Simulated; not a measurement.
# Ag2PdO2 (Immm): one cell, many starting occupations, part 2 of 3

Task: map the metastable states of Ag2PdO2 (Immm) by varying the start. Cell and atoms stay fixed.

DFT r²SCAN+U (U_eff = 2.5 eV on Pd d), plane waves, PAW. Earlier steps stand in the parts before.

**4. Random orbitals: single harmonics, first filling**

The input, input.yaml:

```yaml
crystal:
  lattice:
    - [-1.50401966, 2.27761949, 4.94884889]
    - [1.50401966, -2.27761949, 4.94884889]
    - [1.50401966, 2.27761949, -4.94884889]
  atoms:
    - { symbol: Ag, position: [0.35758, 0.35758, 0.0] }
    - { symbol: Ag, position: [0.64242, 0.64242, 0.0] }
    - { symbol: Pd, position: [0.0, 0.0, 0.0], spin: 2.0 }
    - { symbol: O, position: [0.8627, 0.3627, 0.5] }
    - { symbol: O, position: [0.1373, 0.6373, 0.5] }
basis:
  ecutwfc: 500
  ecutrho_ratio: 4
kpoints:
  mp_grid: { grid: [7, 7, 7] }
hamiltonian:
  xc: r2scan
  hubbard:
    sites:
      - { site: 2, l: d, u_eff: 2.5, starting_ns: [{ spin: up, occupation_matrix: s2up }, { spin: down, occupation_matrix: s2down }] }
    occupation_matrices:
      s2up:
        matrix:
          - [0.97, 0.0, 0.0, 0.0, 0.0]
          - [0.0, 0.97, 0.0, 0.0, 0.0]
          - [0.0, 0.0, 0.97, 0.0, 0.0]
          - [0.0, 0.0, 0.0, 0.97, 0.0]
          - [0.0, 0.0, 0.0, 0.0, 0.97]
      s2down:
        matrix:
          - [0.97, 0.0, 0.0, 0.0, 0.0]
          - [0.0, 0.97, 0.0, 0.0, 0.0]
          - [0.0, 0.0, 0.02, 0.0, 0.0]
          - [0.0, 0.0, 0.0, 0.97, 0.0]
          - [0.0, 0.0, 0.0, 0.0, 0.02]
    ns_hold: { iters: 12 }
scf:
  occupations: { method: gaussian, width: 0.05 }
  lower_state_search: "off"
  max_iter: 150
output:
  forces: true
  stress: true
  eigenvalues: true
  populations: true
  hubbard: { sites: [{ site: 2, l: d }] }
  write_density: true
  write_potential: true
  elf: true
  volumetric_format: npy
magnetization:
  spin_polarized: true
```

The typed matrices put 0.97 on the chosen orbitals and 0.02 on the others, and are held for 12 cycles.

Run with:

```console
$ dft run input.yaml --threads 4 --pin off --max-ram 6144MiB --backend cpu --events-out ev --progress --plain --runs-dir out
```

Output:

```text
Warning: RAYON_NUM_THREADS=4 ignored (pool sized by the plan → 4); use --threads N
Ag: projections on atomic orbitals take those of the free atom [Ar 3d10] 4s2 4p6 4d10 5s1, of charge +0.00 (hamiltonian.pseudopotentials.projection_atoms); the dataset's partial waves leave at most 1.2e-5 of an orbital's norm unspanned inside its sphere
Pd: projections on atomic orbitals take those of the free atom [Ar 3d10] 4s2 4p6 4d10, of charge +0.00 (hamiltonian.pseudopotentials.projection_atoms); the dataset's partial waves leave at most 1.0e-5 of an orbital's norm unspanned inside its sphere
O: projections on atomic orbitals take those of the free atom [He] 2s2 2p4, of charge +0.00 (hamiltonian.pseudopotentials.projection_atoms); the dataset's partial waves leave at most 1.9e-8 of an orbital's norm unspanned inside its sphere
Engine: dft, x86_64-unknown-linux-gnu
Pseudopotentials: kind: paw
Pseudopotential: Ag, paw, valence charge 19, recommended cutoff 500 eV (meta_gga), Ag.paw
Pseudopotential: Pd, paw, valence charge 18, recommended cutoff 500 eV (meta_gga), Pd.paw
Pseudopotential: O, paw, valence charge 6, recommended cutoff 500 eV (meta_gga), O.paw
Functional definition: r2SCAN
  parameter k0 = 0.174
  parameter k1 = 0.065
  parameter a1 = 4.9479
  exchange = r2scan_x(k0 = k0, k1 = k1, a1 = a1)
  correlation = r2scan_c
Crystal: 5 atoms, lattice volume = 67.811 Å³
Basis set: ecut = 500 eV, 1739 PW (Γ), exchange–correlation on 180×180×180 points (64 copies of the dense FFT grid, shifted against one another)
Bands: 42, of which v1, the nominal top of the filled ones, is band 34 counted from 1 (33 counted from 0)
Symmetry: 8 space group operations
Space group: Immm (ITA 71), of the structure as read, at distance tolerance 4.1e-5 Å
Magnetic group: BNS 71.533 (UNI 631), of the structure as read, at distance tolerance 4.1e-5 Å
k-points: 64 of 343
Non-local potential: Ag, projectors of the file, l = 0: 3, l = 1: 2, l = 2: 2, l = 3: 1
Non-local potential: Pd, projectors of the file, l = 0: 2, l = 1: 2, l = 2: 2, l = 3: 1
Non-local potential: O, projectors of the file, l = 0: 2, l = 1: 2, l = 2: 1
PAW form: soft (Blöchl's): semilocal exchange-correlation on the pseudo side does not see the compensation charge
PAW frozen core: Ag, regenerated for the run's functional (the file was generated under x = pbe(κ = 0.804, μ = 0.2195149727645171), c = pbe(β = 0.06672455060314922))
PAW frozen core: Pd, regenerated for the run's functional (the file was generated under x = pbe(κ = 0.804, μ = 0.2195149727645171), c = pbe(β = 0.06672455060314922))
PAW frozen core: O, regenerated for the run's functional (the file was generated under x = pbe(κ = 0.804, μ = 0.2195149727645171), c = pbe(β = 0.06672455060314922))
PAW one-centre angular grid: Ag, 590 points (default); XC on 160 Gauss nodes
PAW one-centre angular grid: Pd, 590 points (default); XC on 160 Gauss nodes
PAW one-centre angular grid: O, 302 points (default); XC on 160 Gauss nodes
Initial density: superposition of atomic densities (chi_scale 0.1, normalization cell, long waves kept (reshape's long-wave potential 0.06 eV rms))
Starting moments: Σ|m| = 2 μB on 1 of 5 sites
Initial wavefunctions: pseudopotential atomic-orbital guess
Functional: x = r2scan, c = r2scan; τ floored in thin density (d = 2e-4 eV/Å³)
SCF iter   1: F=—  HF=-23327.982419 eV  |F-HF|=—  |Δ(HF+E_count)|=         —  Δρ=1.01e-1 (↑1.01e-1 ↓9.05e-2)  dr2=4.18e1  dr2_τ=3.32e-1  dr2_m=5.14e-1  M=2.100 μB ∫|m|=2.153 μB  β_m=0.30  ethr=3.10e-3  ⟨swp⟩=5.9  Hψ=18423  notcnv=0  defer=7
preconditioner: auto → Kerker (q_TF=auto, 2.730 Å⁻¹)  [metal: Δε(μ)=0.003 eV  Ē_g=12.273 eV  σ=0.050 eV  W_gap=0.04  n_scr=20 (ndim 8)  ℏωp=29.9 eV  f_vac=0.000  D(μ)=2.38/eV (n_scr^D=18)]
spin=Collinear: Kerker preconditioning applied to the charge; magnetization (m = ρ↑ − ρ↓) channel mixes plain (no charge-response kernel on spin).
SCF iter   2: F=—  HF=-23323.561073 eV  |F-HF|=—  |Δ(HF+E_count)|=    4.42e0  Δρ=5.72e-2 (↑5.72e-2 ↓4.42e-2)  dr2=4.81e0  dr2_τ=2.19e-1  dr2_m=8.70e-1  M=0.846 μB ∫|m|=0.992 μB  β_m=0.30  ethr=3.10e-3  ⟨swp⟩=3.0  Hψ=11719  notcnv=0  defer=362  κ⁻¹=1.0e0(r=1)
SCF iter   3: F=—  HF=-23323.171861 eV  |F-HF|=—  |Δ(HF+E_count)|=   3.89e-1  Δρ=4.12e-2 (↑3.90e-2 ↓4.12e-2)  dr2=1.36e0  dr2_τ=2.79e-2  dr2_m=7.38e-1  M=0.584 μB ∫|m|=0.714 μB  β_m=0.30  ethr=3.10e-3  ⟨swp⟩=2.2  Hψ=7126  notcnv=0  defer=322  κ⁻¹=2.4e-2(r=2)
SCF iter   4: F=—  HF=-23323.133995 eV  |F-HF|=—  |Δ(HF+E_count)|=   3.79e-2  Δρ=3.31e-2 (↑2.67e-2 ↓3.31e-2)  dr2=3.03e-1  dr2_τ=1.34e-2  dr2_m=4.86e-1  M=0.521 μB ∫|m|=0.597 μB  β_m=0.30  ethr=2.00e-3  ⟨swp⟩=2.3  Hψ=6923  notcnv=0  defer=316  κ⁻¹=8.9e-4(r=3)
SCF iter   5: F=—  HF=-23323.198710 eV  |F-HF|=—  |Δ(HF+E_count)|=   6.47e-2  Δρ=2.63e-2 (↑2.29e-2 ↓2.63e-2)  dr2=5.19e-2  dr2_τ=7.93e-3  dr2_m=3.67e-1  M=0.325 μB ∫|m|=0.432 μB  β_m=0.30  ethr=4.46e-4  ⟨swp⟩=2.3  Hψ=9691  notcnv=0  defer=336  κ⁻¹=8.3e-5(r=4)
SCF iter   6: F=—  HF=-23323.263781 eV  |F-HF|=—  |Δ(HF+E_count)|=   6.51e-2  Δρ=2.00e-2 (↑1.95e-2 ↓2.00e-2)  dr2=2.25e-2  dr2_τ=3.78e-3  dr2_m=2.35e-1  M=0.249 μB ∫|m|=0.353 μB  β_m=0.30  ethr=7.63e-5  ⟨swp⟩=2.5  Hψ=10035  notcnv=0  defer=337  κ⁻¹=4.2e-5(r=5)
SCF iter   7: F=—  HF=-23323.311992 eV  |F-HF|=—  |Δ(HF+E_count)|=   4.82e-2  Δρ=1.54e-2 (↑1.54e-2 ↓1.38e-2)  dr2=4.42e-3  dr2_τ=1.82e-3  dr2_m=1.31e-1  M=0.236 μB ∫|m|=0.320 μB  β_m=0.30  ethr=3.31e-5  ⟨swp⟩=2.0  Hψ=8835  notcnv=0  defer=337  κ⁻¹=1.2e-5(r=6)
SCF iter   8: F=—  HF=-23323.338318 eV  |F-HF|=—  |Δ(HF+E_count)|=   2.63e-2  Δρ=1.18e-2 (↑1.14e-2 ↓1.18e-2)  dr2=1.83e-3  dr2_τ=1.22e-3  dr2_m=8.31e-2  M=0.201 μB ∫|m|=0.275 μB  β_m=0.48  ethr=6.50e-6  ⟨swp⟩=1.6  Hψ=6795  notcnv=0  defer=337
Mixer restart at iter 8: flushing history
spin-set hold released at iteration 8 (site moments contracting): the magnetisation degrees of freedom join the quasi-Newton model from the next iteration; the mixer history was flushed
SCF iter   9: F=—  HF=-23323.360162 eV  |F-HF|=—  |Δ(HF+E_count)|=   2.18e-2  Δρ=8.00e-3 (↑7.13e-3 ↓8.00e-3)  dr2=2.87e-3  dr2_τ=6.11e-4  dr2_m=3.51e-2  M=0.163 μB ∫|m|=0.228 μB  β_m=1.20  ethr=2.70e-6  ⟨swp⟩=2.0  Hψ=9282  notcnv=0  defer=337  κ⁻¹=1.0e0(r=1)
[... 14 lines left out ...]
SCF iter  23: F=-23326.268176 eV  HF=-23326.268175 eV  |F-HF|=5.78e-7  |Δ(HF+E_count)|=   1.62e-6  Δρ=2.91e-5 (↑2.87e-5 ↓2.91e-5)  dr2=1.12e-6  dr2_τ=3.19e-8  dr2_m=4.79e-8  M=-0.000 μB ∫|m|=0.000 μB  β_m=0.30  ethr=9.05e-9  ⟨swp⟩=2.3  Hψ=7980  notcnv=0  defer=354  κ⁻¹=6.5e-8(r=8)
iter 24 did not close the SCF: its close was put off for a magnetic moment that had not settled (scf_convergence_deferred on its scf_iter line)
SCF iter  24: F=-23326.268176 eV  HF=-23326.268176 eV  |F-HF|=5.13e-8  |Δ(HF+E_count)|=   7.43e-7  Δρ=7.84e-6 (↑7.84e-6 ↓7.57e-6)  dr2=9.74e-8  dr2_τ=2.45e-9  dr2_m=3.10e-9  M=0.000 μB ∫|m|=0.000 μB  β_m=0.30  ethr=1.47e-10  ⟨swp⟩=12.3  Hψ=36441  notcnv=0  κ⁻¹=5.2e-7(r=8)
iter 25 did not close the SCF: its close was put off for a magnetic moment that had not settled (scf_convergence_deferred on its scf_iter line)
SCF iter  25: F=-23326.268176 eV  HF=-23326.268176 eV  |F-HF|=4.04e-8  |Δ(HF+E_count)|=   2.41e-8  Δρ=4.87e-6 (↑4.60e-6 ↓4.87e-6)  dr2=3.62e-8  dr2_τ=9.49e-10  dr2_m=1.40e-9  M=0.000 μB ∫|m|=0.000 μB  β_m=0.30  ethr=1.43e-10  ⟨swp⟩=5.2  Hψ=26860  notcnv=0  κ⁻¹=1.2e-6(r=8)
iter 26 did not close the SCF: its close was put off for a magnetic moment that had not settled (scf_convergence_deferred on its scf_iter line)
SCF iter  26: F=-23326.268176 eV  HF=-23326.268176 eV  |F-HF|=2.60e-9  |Δ(HF+E_count)|=   4.65e-8  Δρ=2.01e-6 (↑1.96e-6 ↓2.01e-6)  dr2=6.04e-9  dr2_τ=1.28e-10  dr2_m=2.56e-10  M=0.000 μB ∫|m|=0.000 μB  β_m=0.30  ethr=5.33e-11  ⟨swp⟩=4.7  Hψ=27339  notcnv=0  κ⁻¹=9.1e-7(r=8)
iter 27 did not close the SCF: its close was put off for a magnetic moment that had not settled (scf_convergence_deferred on its scf_iter line)
SCF iter  27: F=-23326.268176 eV  HF=-23326.268176 eV  |F-HF|=1.20e-10  |Δ(HF+E_count)|=   3.46e-9  Δρ=1.23e-6 (↑1.23e-6 ↓1.21e-6)  dr2=2.34e-9  dr2_τ=4.33e-11  dr2_m=1.32e-10  M=0.000 μB ∫|m|=0.000 μB  β_m=0.30  ethr=8.88e-12  ⟨swp⟩=4.6  Hψ=25174  notcnv=0  κ⁻¹=1.4e-6(r=8)
SCF iter  28: F=-23326.268176 eV  HF=-23326.268176 eV  |F-HF|=3.31e-10  |Δ(HF+E_count)|=  4.26e-10  Δρ=4.71e-7 (↑3.87e-7 ↓4.71e-7)  dr2=3.65e-10  dr2_τ=6.69e-12  dr2_m=2.69e-11  M=0.000 μB ∫|m|=0.000 μB  ethr=3.45e-12  ⟨swp⟩=4.2  Hψ=25452  notcnv=0
WARN: the starting moments were not kept: the SCF closed with an absolute magnetisation of 3.9e-6 μB, where they sum to 2 μB in size (1 site). That is at most 0.1 of that sum. Measured as dr2_m measures the in/out step, that magnetisation stands 3.6e-12 eV from none, at or under the dr2_threshold of 1.0e-7 eV: it is no larger than a step whose dr2_m would equal this threshold. The system may hold no moment; this SCF shows only that its start led to no more than that. To try another start: raise the starting moments (crystal.atoms[].spin, magnetization.per_species, magnetization.initial_magnetization, or on a non-collinear deck that types none of these the spinor_matrix: blocks that start its atoms; where the total moment is fixed, keep their sum and leave initial_magnetization as it is; typed ones take the place of any that the run laid by itself, positive ones on a crystal's lanthanoids without a Hubbard term where scf.initial_density.shell_occupations: [] is typed) or, if the notice of its spin-set hold's release reads "site moments contracting" or "site moments show no strong build", lengthen the hold (scf.mixing.spin_hold: { on: { confirm: 4 } }). Each may lead to a state that holds a moment. A second SCF, from the converged charge density, with the starting moments and any scf.initial_density.shell_occupations laid on it anew, would have followed, and was not run: the deck does not ask for one (magnetization.retry_lost_moments is false, the default). To let it run, set magnetization.retry_lost_moments: true and run the deck again, where that key's refused combinations let it; where memory then withholds it, that run's warning says so.
SCF 1 converged in 28 iterations: F = -23326.268176 eV  dr2 = 3.65e-10
this state was not tested for a lower state beside it, because the mixer in use, unlike msr1, does not test its closes by its own steps (another_mixer; see scf.mixing.algorithm and scf.lower_state_search)
SCF converged after 28 iterations
Magnetization: 0.0000 μB (34.0000 up, 34.0000 down)
Absolute magnetization: 0.0000 μB (∫|ρ↑−ρ↓|, with the PAW one-centre terms)
Spin contamination: 0.0000 ħ² per cell (⟨S²⟩ above its minimum at these occupations)
Per-site moments (μB) at R_I (Å): [(1.7859172707448247e-8, 0.9397505633904368), (1.7859172685069762e-8, 0.9397505633904368), (1.3982442507087229e-6, 0.8361478637294997), (-2.0593875256614086e-7, 0.8361478637294997), (-2.0593875263074936e-7, 0.8361478637294997)]
Free energy (F): -23326.268176 eV
Harris-Foulkes:  -23326.268176 eV  (|F-HF|=3.31e-10)
Internal energy: -23326.268176 eV  (E = F + TS)
E sigma→0 (E₀):  -23326.268176 eV
Entropy (-TS):   -0.000000 eV (-0.000 meV/atom)
Fermi energy:    13.819582 eV
--- Per-component energies (eV) ---
  E_band       = -815.306369
  E_kinetic    = 1919.731554
  E_local      = -7456.735627  (includes V_loc(G=0)·N_el)
  E_nonlocal   = 481.994782
  E_hartree    = 3212.176345
  E_xc         = -660.034406
  E_vxc        = -962.809453  (∫ρ·V_xc dr)
  E_hubbard    = 0.886441  (on-site DFT+U / exact-exchange correction)
  E_vhub       = -9.167873  (the Hubbard potential's part of the band-sum identity)
  E_paw        = -11939.679757  (= ΣΔE_a)
  E_vpaw       = -1280.120852  (= ΣTr[D̂ρ^β])
  E_aug_tail   = 0.002234  (compensation charges beyond the density's cutoff)
  E_vtau       = 67.446285  (kinetic-family band-sum trace: ∫τ·v_τ [+ j·A + Jᵃ·Aᵃ] dr)
  E_ewald      = -8883.075152
  E_core_change = -1.534590  (= ΣΔE_core)
  E_smearing   = -0.000000  (= −TS)
  E_closure    = -0.000000  (closes the sum)
  Σ components = -23326.268176   (vs F -23326.268176, Δ=0.00e0)
--- Specified on-site occupations, and those of the state reported ---
  electrons in the specified blocks: 7.8000 specified, 8.7526 found
  site 2 (l=d) ↓: largest change of an orbital's occupation 0.9770; electrons 2.9500 specified, 4.3763 found; spectral distance 1.0006
  site 2 (l=d) ↑: largest change of an orbital's occupation 0.4793; electrons 4.8500 specified, 4.3763 found; spectral distance 0.4860
--- Forces (eV/Å), atoms counted from 1 ---
  atom   1  Ag     0.00000000     0.00000000    -0.06845407
  atom   2  Ag     0.00000000     0.00000000     0.06845407
  atom   3  Pd     0.00000000     0.00000000     0.00000000
  atom   4  O      0.00000000     0.00000000    -0.47511608
  atom   5  O      0.00000000     0.00000000     0.47511608
  max |Σ_I F_I| component: 1.11e-16 eV/Å
--- Stress (GPa, compression-positive) ---
        2.903553       0.000000       0.000000
        0.000000      -0.809203       0.000000
        0.000000       0.000000       3.197023
  P = ⅓ Tr σ = 1.7638 GPa (17.638 kbar)
--- Band table (eV; the first three rows and the last of 128) ---
  k-point 0 ↑: bands = ["-79.4917", "-79.4865", "-73.1099", "-42.1780", "-42.1539", "-42.1512", "-42.1254", "-42.1234", "-42.1117", "-38.2051", "-38.1700", "-37.5812", "-6.2015", "-5.3217", "6.3656", "7.7232", "7.9589", "8.8643", "9.0416", "9.3534", "9.5580", "9.9680", "10.1850", "10.2716", "10.4915", "10.5050", "10.9478", "10.9525", "11.0294", "11.2768", "11.4312", "11.5003", "11.8488", "12.5503", "13.9526", "16.2602", "18.2180", "20.5303", "21.3222", "23.4485", "24.6146", "24.8725"]
  k-point 1 ↑: bands = ["-79.4911", "-79.4863", "-73.1083", "-42.1764", "-42.1644", "-42.1612", "-42.1239", "-42.1232", "-42.1112", "-38.2248", "-38.1669", "-37.5799", "-6.0446", "-5.3588", "6.6765", "7.6944", "7.8865", "8.3475", "9.0765", "9.3494", "9.5069", "9.7067", "10.1037", "10.1470", "10.1745", "10.6075", "10.8193", "10.9139", "11.0769", "11.2221", "11.9109", "12.0069", "12.0483", "12.6785", "14.7533", "15.9021", "18.6447", "19.7734", "22.1937", "23.0066", "24.9729", "25.5962"]
  k-point 2 ↑: bands = ["-79.4903", "-79.4853", "-73.1054", "-42.1882", "-42.1838", "-42.1730", "-42.1228", "-42.1204", "-42.1104", "-38.2681", "-38.1601", "-37.5768", "-5.6770", "-5.4431", "7.1426", "7.6382", "7.6761", "7.9665", "8.0308", "9.3356", "9.3894", "9.7473", "10.0067", "10.1054", "10.4490", "10.6862", "10.8569", "10.8577", "11.1777", "11.4730", "11.9576", "12.3883", "12.8534", "12.9034", "15.6793", "15.9078", "19.5938", "20.2837", "22.1939", "22.7001", "23.3837", "24.3822"]
  k-point 63 ↓: bands = ["-79.4911", "-79.4865", "-73.1083", "-42.1714", "-42.1660", "-42.1593", "-42.1289", "-42.1179", "-42.1161", "-38.2248", "-38.1670", "-37.5798", "-5.9470", "-5.5034", "7.0026", "7.5769", "8.3491", "8.5884", "8.9328", "9.0828", "9.6162", "9.6877", "10.0574", "10.2472", "10.3071", "10.5984", "10.6490", "10.8902", "11.1768", "11.1827", "11.5156", "11.6438", "12.1663", "12.4029", "14.8516", "16.0030", "17.1825", "21.1351", "22.1668", "25.3423", "25.6623", "26.2107"]
Occupation matrices written to <dir>
--- Löwdin populations: 5 sites ---
  site symbol       q [e]    m [muB]
     0     Ag     18.4525    -0.0000
     1     Ag     18.4525    -0.0000
     2     Pd     16.7508     0.0000
     3      O      6.9683    -0.0000
     4      O      6.9683    -0.0000
  spilling = 0.005994 (of n_electrons = 68.000000)
--- Occupation matrices: 1 shell (run DFT+U table (all-electron-ortho-atomic); ε = 9.52e-3) ---
  Pd2 d_4D: site group D2h (mmm)
  Pd2 d_4D up     Tr n = 4.3763  λ = 0.491 0.902 0.991 0.996 0.997  [xz 1.00 B2g(1.00) | x2-y2 0.83 Ag(1.00) | 3× yz 0.33 Ag(0.33)]
  Pd2 d_4D dn     Tr n = 4.3763  λ = 0.491 0.902 0.991 0.996 0.997  [xz 1.00 B2g(1.00) | x2-y2 0.83 Ag(1.00) | 3× yz 0.33 Ag(0.33)]
  specified occupation → Pd2 d_4D up: matrix, ‖Δ‖_F = 0.4860, Tr Δ = +0.4737, displaced = 0.3105, d_λ = 0.4860; orbital distance = 0.0000
  specified occupation → Pd2 d_4D dn: matrix, ‖Δ‖_F = 1.4636, Tr Δ = -1.4263, displaced = 1.2605, d_λ = 1.0006; orbital distance = 2.0000
  Tr n, λ and their labels are of the run-group-symmetrised matrices; stabiliser: 16 of 16 elements of G0×{1,Θ} (closed), max defect 1.4e-6 at τ = 2.0e-3
```

It took 38 s on 4 threads of Intel Xeon Platinum 8488C (Sapphire Rapids), shared host; peak memory 1.2 GiB.

End state: a gap on the mesh of 0.27 eV, pressure 1.8 GPa, no moment over 0.05 μB in any sphere, largest force component 0.48 eV/Å, 8 symmetry operations imposed. The program reports that the typed filling wasn't kept.

How the shells are filled (orbitals counted by the eigenvalues of the occupation matrices):

| shell | channel | electrons | over 0.8 | 0.2 to 0.8 | under 0.2 |
| --- | --- | --- | --- | --- | --- |
| Pd 4d (atom 3) | up | 4.38 | 4 | 1 | 0 |
| Pd 4d (atom 3) | down | 4.38 | 4 | 1 | 0 |

Axes a, b and c in the maps are those of this run's conventional cell (a, b, c = 3.008, 4.555, 9.898 Å).

Density in a lattice plane of the grid's cell (edges 3.01 and 9.90 Å, at 0.000 of the third edge), which holds Ag and Pd and O.

Values in e/Å³, 12 rows by 6 columns:
```
 1.96  0.82  1.26  2.62  1.26  0.82
 0.09  0.26  2.12  5.89  2.12  0.26
 0.48  0.29  0.18  0.22  0.18  0.29
16.88  7.00  0.58  0.14  0.58  7.00
 6.34  2.57  0.33  0.11  0.33  2.57
 0.22  0.17  0.09  0.06  0.09  0.17
 6.34  2.57  0.33  0.11  0.33  2.57
16.88  7.00  0.58  0.14  0.58  7.00
 0.48  0.29  0.18  0.22  0.18  0.29
 0.09  0.26  2.12  5.89  2.12  0.26
 1.96  0.82  1.26  2.62  1.26  0.82
13.76  8.41  0.72  0.21  0.72  8.41
```
Columns run along the first of these edges and rows up along the second, over one cell in 6 and 12 even steps from the bottom left corner. Atoms in the plane (fractional): Ag at (0.00, 0.36), Ag at (0.00, 0.64), Pd at (0.00, 0.00), O at (0.50, 0.86), O at (0.50, 0.14).

ELF in the same plane.

Ten even steps from '0' (0.04) to '9' (0.85):
```
64135314
31697961
01884881
00499940
21013101
66310135
97520257
76410146
33210123
11000001
33210123
76410146
97520257
65310136
21013101
00499940
01884881
31697961
64135314
25610165
```
Columns run along the first of these edges and rows up along the second, over one cell in 8 and 20 even steps from the bottom left corner. Atoms in the plane (fractional): Ag at (0.00, 0.36), Ag at (0.00, 0.64), Pd at (0.00, 0.00), O at (0.50, 0.86), O at (0.50, 0.14).

Both are smooth fields of the valence electrons: close to the nuclei they are not physical.

Maxima of ELF outside the ion cores: 0.85 in the shell around O, 0.6 Å from O; 0.82 on the O–Pd line, 0.7 Å from O.

[end of part 2 of 3]
